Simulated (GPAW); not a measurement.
Runs of GPAW 26.7.0 on BaC2. It takes space group I4/mmm (No. 139, tetragonal). The conventional cell has a = 4.407 Å, b = 4.407 Å, c = 7.269 Å, α = 90.00°, β = 90.00°, γ = 90.00°. Ba (site symmetry 4/mmm) has 10 C at 3.00 to 3.18 Å as nearest neighbours. Around C (site symmetry 4mm) lie 1 C at 1.26 Å. The cell comes from a database or a generator and needn't be the stable form of this composition.

```tsv
task	level	potentials or basis	spin	k mesh	cutoff (eV)	smearing	maxiter	convergence	band path	band points	response ecut	gap on the mesh (eV)	pressure (GPa)	largest force (eV/Å)
single point	LDA	the program's PAW data sets (release 1.2.1) made for this functional, pw	off	7 × 7 × 7	600	fermi-dirac 0.05 eV	120	default	-	-	-	1.53	(a)	0.55
band structure	PBEsol	PAW data sets generated in the run's folder for this functional, pw	off	9 × 9 × 9	800	fermi-dirac 0.05 eV	150	-	GXYSGZS1NPY1Z,XP	80	-	(b)	-2.1	0.02
single point	TB-mBJ	GPAW PAW data sets for LDA (gpaw-data 1.2.1), pw	off	6 × 6 × 6	800	fermi-dirac 0.05 eV	150	-	-	-	-	3.01	-	-
dielectric tensor	LDA	the program's PAW data sets (release 1.2.1) made for this functional, pw	off	7 × 7 × 7	600	fermi-dirac 0.001 eV	150	-	-	-	80 eV	1.53	-	-
band structure	PBEsol	PAW data sets generated in the run's folder for this functional, pw	SOC, no magnetisation	9 × 9 × 9	800	fermi-dirac 0.05 eV	150	-	GXYSGZS1NPY1Z,XP	80	-	1.55	-2.1	0.02
```

Alike in all rows: cell as given.

Problem. Fill in the values left out.

Solution. (a) -3.8; (b) 1.56.

Caveats: spin-orbit coupling is left out, which moves the levels of the heavy elements (some runs); an odd mesh through Γ misses points on the zone boundary, where band edges often lie (some runs); the cutoff is short for stress and forces, so pressures can be off by a GPa or more (some runs); a model potential gives levels but no total energy (some runs); the PAW data sets were made with another functional, which shifts forces and pressure a little (some runs); the long-wavelength limit can be off by a per cent or two (some runs); spin-orbit coupling was added after a scalar SCF, so levels and gaps hold it while energy, forces, pressure and moments don't (some runs).

A k mesh can miss the band edges, and rows without SOC leave out spin-orbit coupling on Ba.

Run times: 5 timed runs behind this (inputs of 3 atoms) took 36 s to 19 min of wall time each (median 2.7 min), on one thread of Arm Neoverse V1 or Arm Neoverse V2. Among them: LDA single point, 36 s; TB-mBJ single point, 98 s; PBEsol band structure (2 runs), 2.7 to 2.8 min each. Each time covers all that its run computed. The hosts were shared with other jobs, which can slow a run.
